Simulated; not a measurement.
**C₂H₃BO₂: inputs that go wrong**

3 inputs were typed for C₂H₃BO₂. Each is run as it stands; the log then has to tell whether the result can be used.

Computed with an electronic-structure code, Gaussian basis. Level: the settings change from run to run.

### Step 1. The molecule

An earlier PBE0-D4 in a triple-zeta def2 set relaxation fixed the geometry.

8 atoms, charge 0, spin multiplicity 1.

Atoms are counted from 1 here; the program's logs count them from 0.

Bond lengths: O1–C2 1.203 Å, C2–B3 1.534 Å, C2–C4 1.455 Å, B3–C4 1.651 Å, B3–O5 1.559 Å, B3–H6 1.182 Å, C4–O5 1.478 Å, C4–H7 1.081 Å, O5–H8 0.965 Å. Angles: O1–C2–B3 148.9°, O1–C2–C4 135.9°, B3–C2–C4 67.0°, C2–B3–C4 54.2°, C2–B3–O5 94.2°, C2–B3–H6 146.3°, C4–B3–O5 54.7°, C4–B3–H6 137.6°, O5–B3–H6 118.1°, C2–C4–B3 58.8°, C2–C4–O5 101.2°, C2–C4–H7 144.0°, B3–C4–O5 59.5°, B3–C4–H7 140.2°, O5–C4–H7 114.7°, B3–O5–C4 65.8°, B3–O5–H8 114.4°, C4–O5–H8 110.1°.

### Step 2. Attempt 1

File in.yaml:

```yaml
crystal:
  periodic: [false, false, false]
  atoms:
    - {symbol: O, position_ang: [1.240774, -1.645265, 1.003246]}
    - {symbol: C, position_ang: [0.523307, -0.781337, 0.571059]}
    - {symbol: B, position_ang: [0.051856, 0.678199, 0.614625]}
    - {symbol: C, position_ang: [0.209541, -0.245648, -0.744729]}
    - {symbol: O, position_ang: [0.301629, 2.082725, 1.003804]}
    - {symbol: H, position_ang: [0.301629, 1.782725, 0.953804]}
    - {symbol: H, position_ang: [0.558819, -0.170287, -1.764458]}
    - {symbol: H, position_ang: [-1.743096, -0.150479, -0.220873]}
basis:
  gaussian: {orbitals: ANO-RCC-VTZP}
hamiltonian: {xc: {name: PBE}}
output: {forces: true}
```

On the command line:

```console
$ dft run in.yaml --threads 2 --pin off --events-out ev --progress --plain --max-ram 4352MiB
```

The log of the run:

```text
Functional definition: PBE
  name "PBE"
  cite "Perdew, Burke & Ernzerhof, Phys. Rev. Lett. 77, 3865 (1996) doi:10.1103/PhysRevLett.77.3865"
  parent pbe
  parameter kappa = 0.804
  parameter beta = 0.06672455060314922
  exchange = pbe_x(kappa = kappa, mu = beta*pi^2/3)
  correlation = pbe_c(beta = beta)
1283 factors; their error is unknown
mean field evaluation 1: about -6749.4689 eV, gradient 1.5e2 eV
mean field evaluation 2: about -6446.1333 eV, gradient 2.9e2 eV
mean field evaluation 4: about -6764.6250 eV, gradient 9.1e1 eV
mean field evaluation 8: about -6784.4478 eV, gradient 1.1e1 eV
mean field evaluation 16: about -6784.8041 eV, gradient 2.8e-3 eV
mean field -6784.80406736 eV, -249.3369505700 hartree, gradient 8.4e-6 eV, S^2 0.000000; 1 other end points of the search recorded, 0 dependent functions left out
the calculation of the forces begins
reference -6784.80414666 eV, -249.3369534843 hartree; 18, 18 occupied and 174, 174 virtual orbitals, 1283 factors
Total energy: -6784.80414666 eV, -249.3369534843 hartree
Relativity: scalar
Atom 0 at     1.240774    -1.645265     1.003246 Å, force     0.121613    -0.254884    -0.171320 eV/Å
Atom 1 at     0.523307    -0.781337     0.571059 Å, force     0.587951    -1.105980     1.524867 eV/Å
Atom 2 at     0.051856     0.678199     0.614625 Å, force    -2.013004    -0.127534    -3.240357 eV/Å
Atom 3 at     0.209541    -0.245648    -0.744729 Å, force    -2.692755     2.700595     1.903932 eV/Å
Atom 4 at     0.301629     2.082725     1.003804 Å, force    -4.783639   769.252914   125.785750 eV/Å
Atom 5 at     0.301629     1.782725     0.953804 Å, force     5.902846  -770.049430  -124.971830 eV/Å
Atom 6 at     0.558819    -0.170287    -1.764458 Å, force     0.071877    -0.602105    -0.522432 eV/Å
Atom 7 at    -1.743096    -0.150479    -0.220873 Å, force     2.805111     0.186423    -0.308610 eV/Å
Dipole moment:    -0.335814    -0.278234    -0.576783 e Å
```

It took 8 s on 2 threads of Intel Xeon Platinum 8488C, shared host; peak memory 0.3 GiB.

What is wrong: It ended without an error, which proves nothing about the input. One atom was put on top of another. The shortest distance is 0.30 Å (O5–H6), against 0.97 Å in the relaxed molecule. Its energy is no property of the relaxed molecule. To mend it, restore the atom's position.

### Step 3. Attempt 2

File in.yaml:

```yaml
crystal:
  periodic: [true, true, true]
  atoms:
    - {symbol: O, position_ang: [1.240774, -1.645265, 1.003246]}
    - {symbol: C, position_ang: [0.523307, -0.781337, 0.571059]}
    - {symbol: B, position_ang: [0.051856, 0.678199, 0.614625]}
    - {symbol: C, position_ang: [0.209541, -0.245648, -0.744729]}
    - {symbol: O, position_ang: [-1.050629, 0.474993, -0.468472]}
    - {symbol: H, position_ang: [0.301629, 1.782725, 0.953804]}
    - {symbol: H, position_ang: [0.558819, -0.170287, -1.764458]}
    - {symbol: H, position_ang: [-1.743096, -0.150479, -0.220873]}
basis:
  gaussian: {orbitals: aug-cc-pVTZ, final_grid: {core_spheres: 8, valence_spheres: 7, degree: 23}}
total_charge: 1
magnetization: {spin_polarized: true, initial_magnetization: 1}
hamiltonian: {xc: {name: revPBE}, dispersion: d4}
```

Launched as before.

The log of the run:

```text
Error: YAML parse error: error: line 2 column 3: crystal: missing field `lattice` (a structure is typed as `lattice` and `atoms`, a molecule's as `atoms` in Å alone, or read from a run's directory, `checkpoint`)
 --> <input>:2:3
  |
1 | crystal:
2 |   periodic: [true, true, true]
  |   ^ crystal: missing field `lattice` (a structure is typed as `lattice` and `atoms`, a molecule's as `atoms` in Å alone, or read from a run's directory, `checkpoint`)
3 |   atoms:
4 |     - {symbol: O, position_ang: [1.240774, -1.645265, 1.003246]}
  |
```

Run time: 0.05 s. Hardware: 2 threads of Intel Xeon Platinum 8488C, shared host.

What is wrong: Refused before any calculation. The molecule is marked periodic without a cell. It also asks for charge 1 and multiplicity 2, another species or state than the molecule above. Fix: set periodic to false, or give a lattice, and set charge and spin to those of the species named.

### Step 4. Attempt 3

File in.yaml:

```yaml
crystal:
  periodic: [false, false, false]
  atoms:
    - {symbol: O, position_ang: [1.240774, -1.645265, 1.003246]}
    - {symbol: C, position_ang: [0.523307, -0.781337, 0.571059]}
    - {symbol: B, position_ang: [0.051856, 0.678199, 0.614625]}
    - {symbol: C, position_ang: [0.209541, -0.245648, -0.744729]}
    - {symbol: O, position_ang: [-1.050629, 0.474993, -0.468472]}
    - {symbol: H, position_ang: [0.301629, 1.782725, 0.953804]}
    - {symbol: H, position_ang: [0.558819, -0.170287, -1.764458]}
    - {symbol: H, position_ang: [-1.743096, -0.150479, -0.220873]}
basis:
  gaussian: {orbitals: pcseg-2, fitting: {mean_field: cc-pVTZ-jkfit}}
hamiltonian: {xc: {name: HF}}
correlation: {method: mp2, frozen_orbitals: {O: 9}}
output: {forces: true}
```

Launched as before.

The log of the run:

```text
Functional definition: HF
  name "HF"
  cite "Fock, Z. Phys. 61, 126 (1930) doi:10.1007/BF01340294"
  parent pbe
  exchange = exact_x
  correlation = 0
Error: "frozen_orbitals" has no count for C
```

It took 0.05 s on 2 threads of Intel Xeon Platinum 8488C, shared host.

What is wrong: Refused before any calculation. Frozen orbitals are typed for one element alone, and the program wants a count for each. To mend it, leave frozen_orbitals out, or give every element a count that its core really has.

### Step 5. How the tries ended

| attempt | level | ended | cause | time |
| --- | --- | --- | --- | --- |
| 1 | PBE/ANO-RCC-VTZP | converged | one atom was put on top of another | 8 s |
| 2 | revPBE/aug-cc-pVTZ | refused | the molecule is marked periodic without a cell | 0.05 s |
| 3 | MP2/pcseg-2 | refused | frozen orbitals are typed for one element alone, and the program wants a count for each | 0.05 s |

In words: 1 converged, 2 refused. A refusal costs next to no computing time. The dangerous case is the input that converges on a wrong geometry, charge, spin, basis or grid: often only a look at the input shows it.
